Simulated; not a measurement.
# GaN: response to strain

GaN is deformed so: equal xx and yy strain of +1 %. What stress and forces result, by LAPW, PAW and all-electron datasets made for the crystal?

Program: an electronic-structure code. Level of theory: DFT PBEsol, scalar-relativistic. These are calculated values, not measurements.

## 1. The starting structure

It takes space group Fm-3m (No. 225, cubic). The conventional cell has a = 3.985 Å, b = 3.985 Å, c = 3.985 Å, α = 90.00°, β = 90.00°, γ = 90.00°. Ga (site symmetry m-3m) is surrounded by 6 N at 1.99 Å. N (site symmetry m-3m) has 6 Ga at 1.99 Å as nearest neighbours.

As a file:

```xyz
2
Lattice="0.0000 1.9925 1.9925 1.9925 0.0000 1.9925 1.9925 1.9925 0.0000" Properties=species:S:1:pos:R:3 pbc="T T T"
Ga    1.9925    1.9925    1.9925
N     0.0000    0.0000    0.0000
```

Atoms are numbered in the order of the input: Ga1, N2.

## 2. The deformed structure

Space group Fm-3m before, I4/mmm after.

## 3. Full-potential LAPW

Input file input.yaml:

```yaml
crystal:
  lattice:
    - [0.0, 2.012425, 1.9925]
    - [2.012425, 0.0, 1.9925]
    - [2.012425, 2.012425, 0.0]
  atoms:
    - { symbol: Ga, position: [0.5, 0.5, 0.5] }
    - { symbol: "N", position: [0.0, 0.0, 0.0] }
kpoints:
  mp_grid: { grid: [10, 10, 10] }
  band_path:
    path:
      - [0.0, 0.0, 0.0]
      - [0.0, 0.5, 0.5]
      - [0.25, 0.75, 0.5]
      - [0.0, 0.5, 0.0]
      - [0.0, 0.0, 0.0]
      - [0.5, 0.5, 0.0]
      - [0.3775125, 0.6224875, 0.0]
      - [-0.3775125, 0.3775125, 0.0]
      - [0.0, 0.0, 0.0]
    npoints: 5
scf:
  occupations: { method: fermi_dirac, width: 0.02 }
hamiltonian:
  xc: pbesol
  pseudopotentials: { kind: all_electron, lapw: { basis_error: 0.00025 } }
output:
  forces: true
  stress: true
  eigenvalues: true
```

Started as:

```bash
$ dft run input.yaml --threads 1 --pin off --max-ram 3072MiB --backend cpu --events-out ev --progress --plain --runs-dir out
```

Output:

```text
LAPW: plane waves up to 11.088 Å⁻¹, error target 2.5e-4 eV per atom; small_component_spin mean_spin; N in spheres of 0.881 Å, 7 of its electrons in bands, Dirac shells []; Ga in spheres of 1.112 Å, 21 of its electrons in bands, Dirac shells []
Engine: dft
Pseudopotentials: kind: all_electron
Pseudopotential: Ga, LAPW, valence charge 21, Koelling and Harmon's equation, gaussian nucleus
Pseudopotential: N, LAPW, valence charge 7, Koelling and Harmon's equation, gaussian nucleus
Functional definition: PBEsol
  exchange = pbesol_x
  correlation = pbesol_c
Crystal: 2 atoms, lattice volume = 16.139 Å³
Basis set: ecut = 468.4088985136355 eV, 339 PW (Γ), FFT grids on a1, a2, −a2+a3, exchange–correlation at level 2
Bands: 18, of which v1, the nominal top of the filled ones, is band 14 counted from 1 (13 counted from 0)
Symmetry: 16 space group operations
Space group: I4/mmm (ITA 139), of the structure as read, at distance tolerance 2.5e-5 Å
k-points: 102 of 1000
Non-local potential: Ga, projectors of the file, none
Non-local potential: N, projectors of the file, none
Initial density: superposition of atomic densities (chi_scale 0.1, normalization cell, long waves kept (reshape's long-wave potential 0.00 eV rms))
Initial wavefunctions: plane waves of lowest kinetic energy (no species holds an atomic orbital)
Functional: x = pbesol(κ = 0.804, μ = 0.12345679012345678), c = pbesol(β = 0.046)
iter 1 solved again at ethr=1.43e-2 eV; its pass at ethr=1.00e-1 eV (dr2=4.00e0 eV) is discarded
SCF iter   1: F=—  HF=-54346.540333 eV  |F-HF|=—  |Δ(HF+E_count)|=         —  Δρ=1.55e-1  dr2=4.00e0  ethr=1.43e-2  ⟨swp⟩=2.0  Hψ=11898  notcnv=0
preconditioner: auto → none  [insulator: Δε(μ)=3.966 eV  Ē_g=19.941 eV  σ=0.020 eV  W_gap=1.00  n_scr=8 (ndim 8)  ℏωp=39.2 eV  f_vac=0.000  D(μ)=0.00/eV (n_scr^D=0)  ε∞_Penn≈4.9]
iter 2 solved again at ethr=5.60e-4 eV; its pass at ethr=1.43e-2 eV (dr2=1.57e-1 eV) is discarded
SCF iter   2: F=—  HF=-54344.878922 eV  |F-HF|=—  |Δ(HF+E_count)|=    1.66e0  Δρ=3.87e-2  dr2=1.57e-1  ethr=5.60e-4  ⟨swp⟩=2.0  Hψ=9781  notcnv=0
SCF iter   3: F=—  HF=-54344.619954 eV  |F-HF|=—  |Δ(HF+E_count)|=   2.59e-1  Δρ=1.42e-2  dr2=2.50e-2  ethr=5.60e-4  ⟨swp⟩=3.0  Hψ=5992  notcnv=0
SCF iter   4: F=—  HF=-54344.612932 eV  |F-HF|=—  |Δ(HF+E_count)|=         —  Δρ=4.52e-3  dr2=2.39e-3  ethr=8.93e-5  ⟨swp⟩=2.0  Hψ=5508  notcnv=0
the basis was enlarged: its passes take 219.0 KiB over the memory plan, 1 of 1 planned eigensolver slots
SCF iter   5: F=—  HF=-54344.611433 eV  |F-HF|=—  |Δ(HF+E_count)|=   1.50e-3  Δρ=4.06e-4  dr2=1.55e-5  ethr=8.55e-6  ⟨swp⟩=2.0  Hψ=5100  notcnv=0
SCF iter   6: F=—  HF=-54344.611426 eV  |F-HF|=—  |Δ(HF+E_count)|=   7.41e-6  Δρ=1.37e-4  dr2=9.66e-7  ethr=5.53e-8  ⟨swp⟩=2.2  Hψ=5129  notcnv=0
SCF iter   7: F=-54344.611425 eV  HF=-54344.611425 eV  |F-HF|=1.01e-9  |Δ(HF+E_count)|=   8.40e-7  Δρ=9.41e-6  dr2=7.14e-9  ethr=3.45e-9  ⟨swp⟩=2.2  Hψ=5118  notcnv=0
SCF 1 converged in 7 iterations: F = -54344.611425 eV  dr2 = 7.14e-9
NSCF: frozen V_eff on 41 k-points
SCF converged after 7 iterations
Free energy (F): -54344.611425 eV
Harris-Foulkes:  -54344.611425 eV  (|F-HF|=1.01e-9)
Internal energy: -54344.611425 eV  (E = F + TS)
E sigma→0 (E₀):  -54344.611425 eV
Fermi energy:    19.319742 eV
--- Per-component energies (eV) ---
  E_band       = -1266.705233
  E_kinetic    = 55388.161944
  E_xc         = -2206.933704
  E_electrostatic = -107525.839665  (all electrons and nuclei)
  E_smearing   = -0.000000  (= −TS)
  E_closure    = 0.000000  (closes the sum)
  E_atoms      = -54332.698276  (free atoms, spherical and without spin; not in F)
  Σ components = -54344.611425   (vs F -54344.611425, Δ=0.00e0)
  Basis errors (estimates in eV, not in F): energy 9.3e-5 per atom: plane waves 8.4e-5 (4.7e-5 summed), levels above the bands 2.1e-300, relativity 3.3e-9, radial functions 9.0e-6, core shells 1.1e-10; eigenvalues (radial functions only) 4.4e-6; not estimated: angular momenta, meshes, grids; target (lapw.basis_error) 2.5e-4; muffin-tin radii N 0.881 Å, Ga 1.112 Å
--- Forces (eV/Å), atoms counted from 1 ---
  atom   1  Ga     0.00000000     0.00000000     0.00000000
  atom   2  N     -0.00000000     0.00000000    -0.00000000
  max |Σ_I F_I| component: 2.37e-30 eV/Å
--- Stress (GPa, compression-positive) ---
       48.279255       0.000000       0.000000
        0.000000      48.279255       0.000000
        0.000000       0.000000      52.875616
  P = ⅓ Tr σ = 49.8114 GPa (498.114 kbar)
--- Band table (eV; the first three rows and the last of 102) ---
  k-point 0: bands = ["-354.8601", "-123.7918", "-74.7170", "-74.7170", "-74.7074", "-0.4676", "4.4508", "4.4508", "4.4628", "4.5916", "4.6072", "17.7651", "17.8593", "17.8593", "22.7320", "33.9207", "33.9207", "33.9996"]
  k-point 1: bands = ["-354.8601", "-123.7918", "-74.7176", "-74.7172", "-74.7077", "-0.2389", "4.4379", "4.4637", "4.4731", "4.5715", "4.5835", "16.7528", "17.8463", "17.8952", "23.5209", "31.4688", "33.5095", "33.6665"]
  k-point 2: bands = ["-354.8601", "-123.7916", "-74.7193", "-74.7176", "-74.7086", "0.4277", "4.3927", "4.4162", "4.4274", "4.6018", "4.6041", "14.5934", "17.9805", "17.9997", "24.6088", "29.5959", "31.7782", "32.0437"]
  k-point 101: bands = ["-354.8601", "-123.7909", "-74.7207", "-74.7207", "-74.7157", "1.9140", "4.1560", "4.7653", "4.8874", "4.8874", "8.0326", "10.0679", "14.7872", "14.7872", "20.0427", "26.2831", "32.1166", "35.0474"]
```

Wall time 8.6 s (1 thread of AMD EPYC 9R45 (Zen 5), shared host); peak memory 0.48 GiB.

This run gives: pressure 49.81 GPa; gap 1.50 eV.

## 4. PAW on the default files

Input file input.yaml:

```yaml
crystal:
  lattice:
    - [0.0, 2.012425, 1.9925]
    - [2.012425, 0.0, 1.9925]
    - [2.012425, 2.012425, 0.0]
  atoms:
    - { symbol: Ga, position: [0.5, 0.5, 0.5] }
    - { symbol: "N", position: [0.0, 0.0, 0.0] }
kpoints:
  mp_grid: { grid: [10, 10, 10] }
scf:
  occupations: { method: fermi_dirac, width: 0.02 }
hamiltonian:
  xc: pbesol
  pseudopotentials: { kind: paw }
output:
  forces: true
  stress: true
  eigenvalues: true
  efg: { contact_densities: true }
```

Started as:

```bash
$ dft run input.yaml --threads 1 --pin off --max-ram 3072MiB --backend cpu --events-out ev --progress --plain --runs-dir out
```

Output, shortened:

```text
[...]
Pseudopotentials: kind: paw
Pseudopotential: Ga, paw, valence charge 13, recommended cutoff 420 eV (normal)
Pseudopotential: N, paw, valence charge 5, recommended cutoff 420 eV (normal)
Functional definition: PBEsol
[...]
Crystal: 2 atoms, lattice volume = 16.139 Å³
Basis set: ecut = 420 eV, 331 PW (Γ), exchange–correlation on 40×40×40 points (8 copies of the dense FFT grid, shifted against one another)
Bands: 13, of which v1, the nominal top of the filled ones, is band 9 counted from 1 (8 counted from 0)
Symmetry: 16 space group operations
Space group: I4/mmm (ITA 139), of the structure as read, at distance tolerance 2.5e-5 Å
k-points: 102 of 1000
[...]
SCF iter   1: F=—  HF=-4121.644653 eV  |F-HF|=—  |Δ(HF+E_count)|=         —  Δρ=1.61e-2  dr2=3.47e-2  ethr=1.77e-3  ⟨swp⟩=4.6  Hψ=6776  notcnv=0
[...]
Fermi energy:    16.821433 eV
[...]
--- Forces (eV/Å), atoms counted from 1 ---
  atom   1  Ga     0.00000000     0.00000000    -0.00000000
  atom   2  N     -0.00000000     0.00000000     0.00000000
[...]
--- Stress (GPa, compression-positive) ---
       48.153905       0.000000       0.000000
        0.000000      48.153905       0.000000
        0.000000       0.000000      52.758658
  P = ⅓ Tr σ = 49.6888 GPa (496.888 kbar)
--- PAW observables at the nuclei: V_zz in 10²¹ V/m², potentials from the cell's mean, atoms counted from 1 ---
  atom   1  Ga V_zz =    -1.040690   η = 0.0000   by run symmetry: allowed
            electrostatic potential = -4141.170869 V   contact ρ = 187020.090010 e/Å³
  atom   2  N  V_zz =    +0.047782   η = 0.0000   by run symmetry: allowed
            electrostatic potential = -525.091816 V   contact ρ = 1403.858566 e/Å³
--- Band table (eV; the first three rows and the last of 102) ---
  k-point 0: bands = ["-2.9666", "1.9679", "1.9679", "1.9795", "2.1089", "2.1251", "15.2624", "15.3565", "15.3565", "20.2098", "31.4325", "31.4325", "31.5108"]
[...]
```

Wall time 1.5 s (1 thread of AMD EPYC 9R45 (Zen 5), shared host); peak memory 0.38 GiB.

Read from it: pressure 49.69 GPa; gap on the k mesh 1.49 eV; Vzz Ga1 -1.04 (η = 0.00), N2 0.05 (η = 0.00) (10²¹ V/m²).

## 5. All-electron PAW on datasets made for the crystal

Edit input.yaml of step 4 so:

```diff
@@ -14,3 +14,3 @@
   xc: pbesol
-  pseudopotentials: { kind: paw }
+  pseudopotentials: { kind: all_electron, datasets: crystal }
 output:
```

Started as:

```bash
$ dft run input.yaml --threads 1 --pin off --max-ram 3072MiB --backend cpu --events-out ev --progress --plain --runs-dir out
```

Output, shortened:

```text
[...]
Pseudopotentials: kind: all_electron
Pseudopotential: Ga, paw, valence charge 21, recommended cutoff 460 eV (normal), Koelling and Harmon's equation, gaussian nucleus
Pseudopotential: N, paw, valence charge 5, recommended cutoff 460 eV (normal), Koelling and Harmon's equation, gaussian nucleus
Functional definition: PBEsol
[...]
Crystal: 2 atoms, lattice volume = 16.139 Å³
Basis set: ecut = 460 eV, 339 PW (Γ), exchange–correlation on 40×40×40 points (8 copies of the dense FFT grid, shifted against one another)
Bands: 13, of which v1, the nominal top of the filled ones, is band 9 counted from 1 (8 counted from 0)
Symmetry: 16 space group operations
Space group: I4/mmm (ITA 139), of the structure as read, at distance tolerance 2.5e-5 Å
k-points: 102 of 1000
[...]
  atom   1  Ga     0.00000000     0.00000000     0.00000000
  atom   2  N     -0.00000000     0.00000000     0.00000000
[...]
--- Stress (GPa, compression-positive) ---
       48.279376       0.000000       0.000000
        0.000000      48.279376       0.000000
        0.000000       0.000000      52.875094
  P = ⅓ Tr σ = 49.8113 GPa (498.113 kbar)
  It holds what live shells' own plane waves past their cutoff add
--- PAW observables at the nuclei: V_zz in 10²¹ V/m², potentials from the cell's mean, atoms counted from 1 ---
  atom   1  Ga V_zz =    -1.018708   η = 0.0000   by run symmetry: allowed
            electrostatic potential = -4139.280041 V   contact ρ = 187087.991698 e/Å³
  atom   2  N  V_zz =    +0.034967   η = 0.0000   by run symmetry: allowed
            electrostatic potential = -524.285339 V   contact ρ = 1404.097036 e/Å³
--- Band table (eV; the first three rows and the last of 102) ---
  k-point 0: bands = ["-0.4676", "4.4508", "4.4508", "4.4630", "4.5917", "4.6070", "17.7650", "17.8592", "17.8592", "22.7320", "33.9207"]
[...]
```

Wall time 5.4 s (1 thread of AMD EPYC 9R45 (Zen 5), shared host); peak memory 0.57 GiB.

Result: pressure 49.81 GPa; gap on the k mesh 1.50 eV; Vzz Ga1 -1.02 (η = 0.00), N2 0.03 (η = 0.00) (10²¹ V/m²).

## 6. Side by side

Stress (GPa, compression positive):

```
          method     xx     yy     zz    yz    xz    xy
            LAPW  48.28  48.28  52.88  0.00  0.00  0.00
             PAW  48.15  48.15  52.76  0.00  0.00  0.00
crystal datasets  48.28  48.28  52.88  0.00  0.00  0.00
```

| method | pressure (GPa) | gap on the k mesh (eV) | Vzz Ga1 (10²¹ V/m²) | Vzz N2 (10²¹ V/m²) | SCF cycles, all passes |
| --- | --- | --- | --- | --- | --- |
| LAPW | 49.81 | 1.50 | – | – | 7 |
| PAW | 49.69 | 1.49 | -1.04 | 0.05 | 6 |
| crystal datasets | 49.81 | 1.50 | -1.02 | 0.03 | 8 |

## 7. What came out

| quantity | value |
| --- | --- |
| pressure | LAPW 49.81, PAW 49.69, crystal datasets 49.81 GPa |
| largest shear or deviatoric stress (LAPW) | 3.06 GPa |

**Reading.** The largest part of the stress beyond the pressure is 3.06 GPa in size, in the zz component; the atoms are carried along and not relaxed. No run of the undeformed cell stands beside it, so the pressure holds what the given cell had before the change. PAW: stress within 0.13 GPa of LAPW. Crystal datasets: stress within 0.01 GPa of LAPW.
